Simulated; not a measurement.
# Ga2O3: B on a Ga site, part 2 of 3

What does B on a Ga site do to the electrons of Ga2O3 (R-3c host)? The defect is relaxed in a supercell and its densities are compared with the perfect crystal's.

DFT PBE, scalar-relativistic, plane waves, PAW. Earlier steps stand in the parts before.

## 3. Relaxing the defect cell

Atoms within 3.2 Å of the site are nudged at random by about 0.03 Å, and the nearest get small starting moments, so that symmetry and spin can break.

input.yaml reads:

```yaml
crystal:
  lattice:
    - [-4.997398, -2.885249, 4.48355]
    - [4.997398, -2.885249, 4.48355]
    - [0.0, 5.770499, 4.48355]
  atoms:
    - { symbol: B, position: [0.854164948, 0.3536049844, 0.3542688197], spin: 0.5 }
    - { symbol: Ga, position: [0.355586, 0.855586, 0.355586] }
    - { symbol: Ga, position: [0.355586, 0.355586, 0.855586] }
    - { symbol: Ga, position: [0.855586, 0.855586, 0.855586] }
    - { symbol: Ga, position: [0.6447639409, 0.1428707578, 0.1461589662] }
    - { symbol: Ga, position: [0.144414, 0.644414, 0.144414] }
    - { symbol: Ga, position: [0.144414, 0.144414, 0.644414] }
    - { symbol: Ga, position: [0.644414, 0.644414, 0.644414] }
    - { symbol: Ga, position: [0.1457440292, 0.1471006833, 0.1408091245] }
    - { symbol: Ga, position: [0.6455738248, 0.6443377176, 0.1430840915] }
    - { symbol: Ga, position: [0.6458945526, 0.1394143682, 0.637526412] }
    - { symbol: Ga, position: [0.144414, 0.644414, 0.644414] }
    - { symbol: Ga, position: [0.355586, 0.355586, 0.355586] }
    - { symbol: Ga, position: [0.855586, 0.855586, 0.355586] }
    - { symbol: Ga, position: [0.855586, 0.355586, 0.855586] }
    - { symbol: Ga, position: [0.355586, 0.855586, 0.855586] }
    - { symbol: O, position: [0.7445332481, 0.3960740374, 0.1003452011] }
    - { symbol: O, position: [0.25, 0.901584, 0.098416] }
    - { symbol: O, position: [0.25, 0.401584, 0.598416] }
    - { symbol: O, position: [0.75, 0.901584, 0.598416] }
    - { symbol: O, position: [0.90112239, 0.1026179352, 0.2473252532] }
    - { symbol: O, position: [0.401584, 0.598416, 0.25] }
    - { symbol: O, position: [0.401584, 0.098416, 0.75] }
    - { symbol: O, position: [0.901584, 0.598416, 0.75] }
    - { symbol: O, position: [0.5915064559, 0.2467488247, 0.3998071926] }
    - { symbol: O, position: [0.098416, 0.75, 0.401584] }
    - { symbol: O, position: [0.098416, 0.25, 0.901584] }
    - { symbol: O, position: [0.598416, 0.75, 0.901584] }
    - { symbol: O, position: [0.25, 0.098416, 0.401584] }
    - { symbol: O, position: [0.7463234735, 0.6091852226, 0.3966420348], spin: 0.5 }
    - { symbol: O, position: [0.75, 0.098416, 0.901584] }
    - { symbol: O, position: [0.25, 0.598416, 0.901584] }
    - { symbol: O, position: [0.401584, 0.25, 0.098416] }
    - { symbol: O, position: [0.901584, 0.75, 0.098416] }
    - { symbol: O, position: [0.9042093606, 0.249134011, 0.6019473504], spin: 0.5 }
    - { symbol: O, position: [0.401584, 0.75, 0.598416] }
    - { symbol: O, position: [0.1026506101, 0.4016613443, 0.2428893385], spin: 0.5 }
    - { symbol: O, position: [0.598416, 0.901584, 0.25] }
    - { symbol: O, position: [0.598416, 0.401584, 0.75] }
    - { symbol: O, position: [0.098416, 0.901584, 0.75] }
magnetization:
  spin_polarized: true
basis:
  ecutwfc: 420
  fft_grid_basis: typed
kpoints:
  mp_grid: { grid: [3, 3, 3] }
hamiltonian:
  xc: pbe
  pseudopotentials: { kind: paw }
scf:
  occupations: { method: gaussian, width: 0.05 }
output:
  forces: true
  stress: false
  eigenvalues: false
  bader: false
  write_density: false
  volumetric_format: npy
  populations: true
relax:
  adjacent_minimum: "off"
  max_steps: 30
  f_tol: 0.05
```

Started as:

```sh
> dft run input.yaml --threads 4 --pin off --max-ram 10240MiB --backend cpu --events-out ev --progress --plain --runs-dir out
```

Output:

```text
settings of this run that can trade accuracy for cost: output.eigenvalues: false. Do not mix this run's numbers with those of runs without the same settings; the input reference describes each key
Warning: RAYON_NUM_THREADS=4 ignored (pool sized by the plan → 4); use --threads N
Engine: dft, aarch64-unknown-linux-gnu
Pseudopotentials: kind: paw
Pseudopotential: B, paw, valence charge 3, recommended cutoff 420 eV (normal), B.paw
Pseudopotential: Ga, paw, valence charge 13, recommended cutoff 420 eV (normal), Ga.paw
Pseudopotential: O, paw, valence charge 6, recommended cutoff 420 eV (normal), O.paw
Functional definition: PBE
  parameter kappa = 0.804
  parameter beta = 0.06672455060314922
  exchange = pbe_x(kappa = kappa, mu = beta*pi^2/3)
  correlation = pbe_c(beta = beta)
Crystal: 40 atoms, lattice volume = 387.883 Å³
Basis set: ecut = 420 eV, 7599 PW (Γ), exchange–correlation on 100×100×100 points (8 copies of the dense FFT grid, shifted against one another)
Bands: 212, of which v1, the nominal top of the filled ones, is band 171 counted from 1 (170 counted from 0)
Symmetry: 1 space group operations
Space group: P1 (ITA 1), of the structure as read, at distance tolerance 7.3e-5 Å
Magnetic group: BNS 1.1 (UNI 1), of the structure as read, at distance tolerance 7.3e-5 Å
k-points: 14 of 27 (time reversal used)
Non-local potential: B, projectors of the file, l = 0: 2, l = 1: 2, l = 2: 1
Non-local potential: Ga, projectors of the file, l = 0: 2, l = 1: 2, l = 2: 3, l = 3: 1
Non-local potential: O, projectors of the file, l = 0: 2, l = 1: 2, l = 2: 1
PAW form: soft (Blöchl's): semilocal exchange-correlation on the pseudo side does not see the compensation charge
PAW one-centre angular grid: B, 110 points (default); XC on 64 Gauss nodes
PAW one-centre angular grid: Ga, 590 points (default); XC on 64 Gauss nodes
PAW one-centre angular grid: O, 110 points (default); XC on 64 Gauss nodes
Initial density: superposition of atomic densities (chi_scale 0.1, normalization cell, long waves kept (reshape's long-wave potential 0.24 eV rms))
Starting moments: Σ|m| = 2 μB on 4 of 40 sites
Initial wavefunctions: pseudopotential atomic-orbital guess
Functional: x = pbe(κ = 0.804, μ = 0.2195149727645171), c = pbe(β = 0.06672455060314922)
SCF iter   1: F=—  HF=-70537.205201 eV  |F-HF|=—  |Δ(HF+E_count)|=         —  Δρ=5.93e-2 (↑5.93e-2 ↓5.88e-2)  dr2=3.00e1  dr2_m=5.31e-1  M=0.000 μB ∫|m|=0.446 μB  β_m=0.30  ethr=3.10e-3  ⟨swp⟩=5.8  Hψ=20778  notcnv=0  defer=164
preconditioner: auto → Resta (q_TF=auto, 2.672 Å⁻¹)  ε∞=4.4  [insulator: Δε(μ)=2.480 eV  Ē_g=19.007 eV  σ=0.050 eV  W_gap=1.00  n_scr=122 (ndim 8)  ℏωp=34.9 eV  f_vac=0.000  D(μ)=0.00/eV (n_scr^D=0)  ε∞_Penn≈4.4]
spin=Collinear: Resta preconditioning applied to the charge; magnetization (m = ρ↑ − ρ↓) channel mixes plain (no charge-response kernel on spin).
SCF iter   2: F=—  HF=-70531.153050 eV  |F-HF|=—  |Δ(HF+E_count)|=    6.05e0  Δρ=3.87e-2 (↑3.87e-2 ↓3.83e-2)  dr2=1.20e1  dr2_m=2.95e-1  M=0.000 μB ∫|m|=0.346 μB  β_m=0.30  ethr=3.10e-3  ⟨swp⟩=3.0  Hψ=11643  notcnv=0  defer=992
SCF iter   3: F=—  HF=-70527.476821 eV  |F-HF|=—  |Δ(HF+E_count)|=    3.68e0  Δρ=1.36e-2 (↑1.36e-2 ↓1.28e-2)  dr2=9.44e-1  dr2_m=1.63e-1  M=0.000 μB ∫|m|=0.279 μB  β_m=0.30  ethr=3.10e-3  ⟨swp⟩=4.4  Hψ=14973  notcnv=0  defer=982
SCF iter   4: F=—  HF=-70527.123986 eV  |F-HF|=—  |Δ(HF+E_count)|=   3.53e-1  Δρ=5.93e-3 (↑5.40e-3 ↓5.93e-3)  dr2=1.07e-1  dr2_m=9.05e-2  M=0.000 μB ∫|m|=0.217 μB  β_m=0.30  ethr=2.76e-4  ⟨swp⟩=2.8  Hψ=9671  notcnv=0  defer=963
SCF iter   5: F=—  HF=-70527.182130 eV  |F-HF|=—  |Δ(HF+E_count)|=   5.81e-2  Δρ=4.66e-3 (↑4.12e-3 ↓4.66e-3)  dr2=4.49e-2  dr2_m=5.08e-2  M=0.000 μB ∫|m|=0.171 μB  β_m=0.30  ethr=3.12e-5  ⟨swp⟩=2.0  Hψ=9194  notcnv=0  defer=963
SCF iter   6: F=—  HF=-70527.223682 eV  |F-HF|=—  |Δ(HF+E_count)|=   4.16e-2  Δρ=3.03e-3 (↑3.03e-3 ↓2.87e-3)  dr2=8.85e-3  dr2_m=2.88e-2  M=0.000 μB ∫|m|=0.135 μB  β_m=0.30  ethr=1.31e-5  ⟨swp⟩=2.0  Hψ=10237  notcnv=0  defer=963
SCF iter   7: F=—  HF=-70527.231600 eV  |F-HF|=—  |Δ(HF+E_count)|=   7.92e-3  Δρ=2.22e-3 (↑2.22e-3 ↓2.14e-3)  dr2=1.23e-3  dr2_m=1.64e-2  M=0.000 μB ∫|m|=0.107 μB  β_m=0.30  ethr=2.59e-6  ⟨swp⟩=2.0  Hψ=9376  notcnv=0  defer=963
Mixer restart at iter 7: flushing history
spin-set hold released at iteration 7 (site moments contracting): the magnetisation degrees of freedom join the quasi-Newton model from the next iteration; the mixer history was flushed
SCF iter   8: F=—  HF=-70527.235162 eV  |F-HF|=—  |Δ(HF+E_count)|=   3.56e-3  Δρ=1.67e-3 (↑1.67e-3 ↓1.63e-3)  dr2=7.00e-4  dr2_m=9.45e-3  M=0.000 μB ∫|m|=0.085 μB  β_m=0.65  ethr=3.59e-7  ⟨swp⟩=2.0  Hψ=9136  notcnv=0  defer=963
SCF iter   9: F=—  HF=-70527.240737 eV  |F-HF|=—  |Δ(HF+E_count)|=   5.58e-3  Δρ=2.41e-4 (↑2.41e-4 ↓2.16e-4)  dr2=1.85e-4  dr2_m=1.16e-4  M=0.000 μB ∫|m|=0.016 μB  β_m=0.59  ethr=2.05e-7  ⟨swp⟩=2.6  Hψ=10560  notcnv=0  defer=963
SCF iter  10: F=—  HF=-70527.240678 eV  |F-HF|=—  |Δ(HF+E_count)|=   5.97e-5  Δρ=8.70e-5 (↑8.48e-5 ↓8.70e-5)  dr2=1.79e-5  dr2_m=2.16e-5  M=0.000 μB ∫|m|=0.008 μB  β_m=0.77  ethr=1.83e-8  ⟨swp⟩=2.1  Hψ=20111  notcnv=0
SCF iter  11: F=—  HF=-70527.240710 eV  |F-HF|=—  |Δ(HF+E_count)|=   3.26e-5  Δρ=3.66e-5 (↑3.25e-5 ↓3.66e-5)  dr2=9.42e-6  dr2_m=1.58e-6  M=0.000 μB ∫|m|=0.002 μB  β_m=0.74  ethr=5.25e-9  ⟨swp⟩=3.0  Hψ=15242  notcnv=0
SCF iter  12: F=-70527.240712 eV  HF=-70527.240712 eV  |F-HF|=5.19e-8  |Δ(HF+E_count)|=   1.78e-6  Δρ=9.94e-6 (↑9.94e-6 ↓9.27e-6)  dr2=9.25e-7  dr2_m=1.28e-7  M=0.000 μB ∫|m|=0.001 μB  ethr=2.75e-9  ⟨swp⟩=3.0  Hψ=12309  notcnv=0
WARN: the starting moments were not kept: the SCF closed with an absolute magnetisation of 5.9e-4 μB, where they sum to 2 μB in size (4 sites). That is at most 0.1 of that sum. Measured as dr2_m measures the in/out step, that magnetisation stands 4.7e-8 eV from none, at or under the dr2_threshold of 6.3e-5 eV: it is no larger than a step whose dr2_m would equal this threshold. The system may hold no moment; this SCF shows only that its start led to no more than that. To try another start: raise the starting moments (crystal.atoms[].spin, magnetization.per_species, magnetization.initial_magnetization, or on a non-collinear deck that types none of these the spinor_matrix: blocks that start its atoms; where the total moment is fixed, keep their sum and leave initial_magnetization as it is; typed ones take the place of any that the run laid by itself, positive ones on a crystal's lanthanoids without a Hubbard term where scf.initial_density.shell_occupations: [] is typed) or, if the notice of its spin-set hold's release reads "site moments contracting" or "site moments show no strong build", lengthen the hold (scf.mixing.spin_hold: { on: { confirm: 4 } }). Each may lead to a state that holds a moment. A second SCF, from the converged charge density, with the starting moments and any scf.initial_density.shell_occupations laid on it anew, would have followed, and was not run: the deck does not ask for one (magnetization.retry_lost_moments is false, the default). To let it run, set magnetization.retry_lost_moments: true and run the deck again, where that key's refused combinations let it; where memory then withholds it, that run's warning says so.
SCF 1 converged in 12 iterations: F = -70527.240712 eV  dr2 = 9.25e-7
relax step   1: F+E_penalty+E_count = -70527.24071201 eV  Δ(F+E_penalty+E_count) = +0.000e0 eV  max|allowed force component| = 2.818e0 eV/Å  Δτ_max = 0.0000 Å  (12 SCF iters, dr2 threshold 6.25e-5 eV, accepted)
[... 14 lines left out ...]
relax step   2: F+E_penalty+E_count = -70528.70587981 eV  Δ(F+E_penalty+E_count) = -1.465e0 eV  max|allowed force component| = 1.444e0 eV/Å  Δτ_max = 0.1809 Å  (6 SCF iters, dr2 threshold 1.00e-4 eV, accepted)
[... 37 lines left out ...]
relax step   5: F+E_penalty+E_count = -70531.02857364 eV  Δ(F+E_penalty+E_count) = -7.235e-1 eV  max|allowed force component| = 1.858e0 eV/Å  Δτ_max = 0.1951 Å  (7 SCF iters, dr2 threshold 1.00e-4 eV, accepted)
[... 40 lines left out ...]
relax step   9: F+E_penalty+E_count = -70531.83454241 eV  Δ(F+E_penalty+E_count) = -3.855e-7 eV  max|allowed force component| = 1.976e-2 eV/Å  Δτ_max = 0.0000 Å  (3 SCF iters, accepted)
SCF converged after 3 iterations
Magnetization: 0.0000 μB (171.0000 up, 171.0000 down)
Absolute magnetization: 0.0000 μB (∫|ρ↑−ρ↓|, with the PAW one-centre terms)
Spin contamination: 0.0000 ħ² per cell (⟨S²⟩ above its minimum at these occupations)
Per-site moments (μB) at R_I (Å): [(8.96244798381033e-8, 0.582867758197781), (-1.6531211794745547e-9, 0.7911223850866098), (-2.192427105332674e-9, 0.7910964917213846), (-1.7269510976378954e-9, 0.791107672824461), (6.657258430129043e-9, 0.7999871422139481), (1.41089752984702e-8, 0.7915214995006417), (1.6996827685244944e-8, 0.7915305438682956), (1.631375818105566e-8, 0.7915444140572159), (2.2732477760078635e-10, 0.7631162506584038), (9.637648933257316e-10, 0.7631078112288429), (9.598588628257339e-10, 0.7631369446248651), (-5.298362641501782e-10, 0.7982088181584892), (1.8179567679076473e-9, 0.7614123217383424), (2.021153646318082e-9, 0.7614525040967822), (2.345284592984196e-9, 0.7614535070744091), (-1.9096095746941846e-9, 0.7913883174413867), (-7.272801145375067e-8, 0.7614535070744091), (-1.324340036188281e-8, 0.7913944010123923), (2.346758182568761e-8, 0.79521344222571), (8.94240088784899e-9, 0.7914122854518653), (-5.981395897087e-8, 0.7614525040967822), (1.1618437299825635e-9, 0.7913825683823282), (-1.612127612606709e-8, 0.7913883174413867), (1.786110004428094e-8, 0.7951444642026992), (-7.504688289909865e-8, 0.7614123217383424), (1.608332534193271e-8, 0.7951516189292024), (1.0512077542708558e-8, 0.7914133541438313), (-1.8479903362149773e-8, 0.7913913869586985), (-1.6577627764440453e-9, 0.7915305438682956), (-1.527542599309043e-7, 0.582867758197781), (-4.501186768332252e-8, 0.791107672824461), (4.955534651880431e-8, 0.7972793584139097), (-4.056271025686759e-8, 0.7910964917213846), (-1.0369950096498058e-8, 0.7915214995006417), (-1.212816664740419e-7, 0.5828855553880041), (4.396859900297675e-8, 0.7972718037115589), (-9.129254455725868e-8, 0.5829080023481974), (-4.640411220892264e-8, 0.7911223850866098), (-1.3131447660647138e-8, 0.7915444140572159), (4.51332597190574e-8, 0.797283532663861)]
Free energy (F): -70531.834542 eV
Harris-Foulkes:  -70531.834542 eV  (|F-HF|=4.00e-9)
Internal energy: -70531.834542 eV  (E = F + TS)
E sigma→0 (E₀):  -70531.834542 eV
Fermi energy:    10.276001 eV
--- Per-component energies (eV) ---
  E_band       = -80.318903
  E_kinetic    = 6021.956786
  E_local      = -33135.895349  (includes V_loc(G=0)·N_el)
  E_nonlocal   = 7672.013668
  E_hartree    = 14901.128127
  E_xc         = -2814.916411
  E_vxc        = -3144.501380  (∫ρ·V_xc dr)
  E_paw        = -33865.041361  (= ΣΔE_a)
  E_vpaw       = -7296.201499  (= ΣTr[D̂ρ^β])
  E_aug_tail   = 0.057740  (compensation charges beyond the density's cutoff)
  E_ewald      = -29311.137742
  E_smearing   = -0.000000  (= −TS)
  E_closure    = 0.000000  (closes the sum)
  Σ components = -70531.834542   (vs F -70531.834542, Δ=0.00e0)
--- Forces (eV/Å), atoms counted from 1 ---
  atom   1  B     -0.00164465    -0.00158011     0.00300233
  atom   2  Ga    -0.01631298    -0.00067899     0.00325288
  atom   3  Ga     0.00734784     0.01407140     0.00362821
  atom   4  Ga     0.00858148    -0.01249267     0.00359619
  atom   5  Ga    -0.00009919    -0.00031755    -0.00105429
  atom   6  Ga    -0.01373699     0.00103953     0.00025027
  atom   7  Ga     0.00752185     0.01109197     0.00156822
  atom   8  Ga     0.00705961    -0.01230889    -0.00080786
  atom   9  Ga    -0.01020884    -0.01841315     0.00288967
  atom  10  Ga     0.01976044     0.00053050     0.00338919
  atom  11  Ga    -0.01053135     0.01635962     0.00271353
  atom  12  Ga    -0.00051915    -0.00013276     0.01072637
  atom  13  Ga     0.01573079    -0.00105616    -0.01121379
  atom  14  Ga    -0.00426548     0.01257792    -0.01068818
  atom  15  Ga    -0.01008728    -0.00949201    -0.00949361
  atom  16  Ga    -0.00016729     0.00007799    -0.00403257
  atom  17  O     -0.01288191     0.00094029     0.00271967
  atom  18  O      0.00373480     0.00550718     0.00470360
  atom  19  O      0.00288861    -0.00536314    -0.00813866
  atom  20  O     -0.01134212    -0.00712533    -0.01059744
  atom  21  O      0.00633589     0.00976370     0.00390347
  atom  22  O     -0.00007242     0.01420855    -0.01116708
  atom  23  O      0.00295724    -0.00576243     0.00359640
  atom  24  O     -0.00601346    -0.00098424    -0.00741244
  atom  25  O      0.00543089    -0.00996377     0.00352783
  atom  26  O      0.00257389     0.00414621    -0.00654594
  atom  27  O      0.01079740    -0.00662121    -0.01105898
  atom  28  O     -0.00609820    -0.00048734     0.00421156
  atom  29  O      0.00638010     0.00210454     0.01741835
  atom  30  O      0.00047276     0.01307570     0.00005239
  atom  31  O     -0.00116713    -0.00475399     0.00262252
  atom  32  O      0.00526253     0.00400777    -0.00802185
  atom  33  O      0.00496326     0.00289620     0.00333037
  atom  34  O     -0.00508863     0.00501405     0.01723562
  atom  35  O     -0.01164238    -0.00620547     0.00053123
  atom  36  O     -0.00497709     0.00204684    -0.00913717
  atom  37  O      0.01057714    -0.00471830    -0.00149902
  atom  38  O     -0.00195155     0.00310349     0.00391414
  atom  39  O     -0.00148657    -0.00732956     0.01676076
  atom  40  O      0.00191750    -0.00677614    -0.00863769
  max |Σ_I F_I| component: 3.82e-5 eV/Å
--- Relaxed structure (9 steps of the walk, 9 accepted, 0 SCFs on fresh bases) ---
  F+E_penalty+E_count = -70531.83454241 eV   max|allowed force component| = 1.976e-2 eV/Å
  atoms:
    - { symbol: B, position: [0.9138668975723904, 0.4140452892734057, 0.4134842738627986] }
    - { symbol: Ga, position: [0.35706645795064546, 0.8582619187539644, 0.3535908348699469] }
    - { symbol: Ga, position: [0.35809566471031157, 0.35413027802216984, 0.8566709653089791] }
    - { symbol: Ga, position: [0.8539897648474271, 0.857231641895908, 0.857708901958469] }
    - { symbol: Ga, position: [0.6533905480478812, 0.15353649091514981, 0.15298697788840226] }
    - { symbol: Ga, position: [0.1436168086523804, 0.643564894073095, 0.14711072305889156] }
    - { symbol: Ga, position: [0.14338820619424747, 0.14766590596457707, 0.6432129927857282] }
    - { symbol: Ga, position: [0.6475216293060188, 0.643775765625753, 0.6430284685499074] }
    - { symbol: Ga, position: [0.13282246109421, 0.1415710222439642, 0.1448950959806328] }
    - { symbol: Ga, position: [0.6452713086116386, 0.6330010991281634, 0.14099978183694684] }
    - { symbol: Ga, position: [0.6413951110818747, 0.14542811425477575, 0.6324580312545817] }
    - { symbol: Ga, position: [0.1472603641766025, 0.6474073753975377, 0.6468683926328266] }
    - { symbol: Ga, position: [0.3571227309209532, 0.3492705472118486, 0.35937687905136156] }
    - { symbol: Ga, position: [0.8597769125760379, 0.8572267463157228, 0.34872818367347036] }
    - { symbol: Ga, position: [0.8490949114494544, 0.35994661135276573, 0.856686692236539] }
    - { symbol: Ga, position: [0.3579269614854251, 0.8580893157191121, 0.8575380974781891] }
    - { symbol: O, position: [0.7303641910536965, 0.39864603587001873, 0.08285156326555582] }
    - { symbol: O, position: [0.24937974433069868, 0.8986818731708552, 0.09875666842333486] }
    - { symbol: O, position: [0.2508775305598301, 0.4033303586360001, 0.5996847849522547] }
    - { symbol: O, position: [0.7530730613371335, 0.8994063386112363, 0.5903129679070888] }
    - { symbol: O, position: [0.898472477038788, 0.08338121125476139, 0.22997389572603688] }
    - { symbol: O, position: [0.39925024427645317, 0.5908526646252008, 0.2526651234866665] }
    - { symbol: O, position: [0.3985223178998959, 0.0993071383482999, 0.748996263820552] }
    - { symbol: O, position: [0.9031748907139094, 0.6002392161149015, 0.7504836132938995] }
    - { symbol: O, position: [0.5832542459376101, 0.23050552909693042, 0.39808592965526857] }
    - { symbol: O, position: [0.10007232305383723, 0.7510162008207519, 0.40279720342492736] }
    - { symbol: O, position: [0.09067911363212688, 0.2532361280814982, 0.8988594322066653] }
    - { symbol: O, position: [0.5991434266454265, 0.7495428017071378, 0.8981368712060469] }
    - { symbol: O, position: [0.23862331908056056, 0.09734597962474745, 0.39952443500776647] }
    - { symbol: O, position: [0.7794015134398911, 0.5619486281049948, 0.41031025852051806] }
    - { symbol: O, position: [0.748428021125551, 0.1018481013535994, 0.8850051116386852] }
    - { symbol: O, position: [0.25048991948351607, 0.5970706867415326, 0.9043966227545455] }
    - { symbol: O, position: [0.3854066127691856, 0.24857565415357558, 0.10128371674785891] }
    - { symbol: O, position: [0.8999286132031766, 0.7387848524659335, 0.09678311475700613] }
    - { symbol: O, position: [0.9106873666168839, 0.27956527815522436, 0.5613825495198095] }
    - { symbol: O, position: [0.4048092842215252, 0.7506443701625609, 0.5965313742252166] }
    - { symbol: O, position: [0.06178493834992063, 0.41087688368424147, 0.27901450524017124] }
    - { symbol: O, position: [0.6016959116680456, 0.8855220935908902, 0.24803508026480953] }
    - { symbol: O, position: [0.597185361148051, 0.40007957470018196, 0.7382425252965111] }
    - { symbol: O, position: [0.09693366743679044, 0.904947271277015, 0.7501028807311357] }
--- Löwdin populations: 40 sites ---
  site symbol       q [e]    m [muB]
     0      B      2.3641     0.0000
     1     Ga     11.9810    -0.0000
     2     Ga     11.9810    -0.0000
     3     Ga     11.9810    -0.0000
     4     Ga     11.9806     0.0000
     5     Ga     11.9765     0.0000
     6     Ga     11.9765     0.0000
     7     Ga     11.9765     0.0000
     8     Ga     11.9723    -0.0000
     9     Ga     11.9723    -0.0000
    10     Ga     11.9723    -0.0000
    11     Ga     11.9896    -0.0000
    12     Ga     11.9828    -0.0000
    13     Ga     11.9828    -0.0000
    14     Ga     11.9828    -0.0000
    15     Ga     11.9777     0.0000
    16      O      6.6549    -0.0000
    17      O      6.6384    -0.0000
    18      O      6.6393     0.0000
    19      O      6.6363     0.0000
    20      O      6.6549    -0.0000
    21      O      6.6363     0.0000
    22      O      6.6384    -0.0000
    23      O      6.6393     0.0000
    24      O      6.6549    -0.0000
    25      O      6.6393     0.0000
    26      O      6.6363     0.0000
    27      O      6.6384    -0.0000
    28      O      6.6315    -0.0000
    29      O      6.4949    -0.0000
    30      O      6.6335    -0.0000
    31      O      6.6341     0.0000
    32      O      6.6335    -0.0000
    33      O      6.6315    -0.0000
    34      O      6.4949    -0.0000
    35      O      6.6341     0.0000
    36      O      6.4949    -0.0000
    37      O      6.6335    -0.0000
    38      O      6.6315    -0.0000
    39      O      6.6341     0.0000
  spilling = 0.003105 (of n_electrons = 342.000000)
settings of this run that can trade accuracy for cost: output.eigenvalues: false. Do not mix this run's numbers with those of runs without the same settings; the input reference describes each key
```

It took 22 min on 4 threads of Arm Neoverse N1, shared host; peak memory 2.8 GiB.

| step | energy from step 1 (eV) | largest force component (eV/Å) |
| --- | --- | --- |
| 1 | 0.000 | 2.818 |
| 2 | -1.465 | 1.444 |
| 3 | -2.018 | 1.687 |
| 4 | -3.064 | 2.603 |
| 5 | -3.788 | 1.858 |
| 6 | -4.339 | 0.682 |
| 7 | -4.586 | 0.191 |
| 8 | -4.594 | 0.020 |
| 9 | -4.594 | 0.020 |

(Part 2 of 3 ends here.)
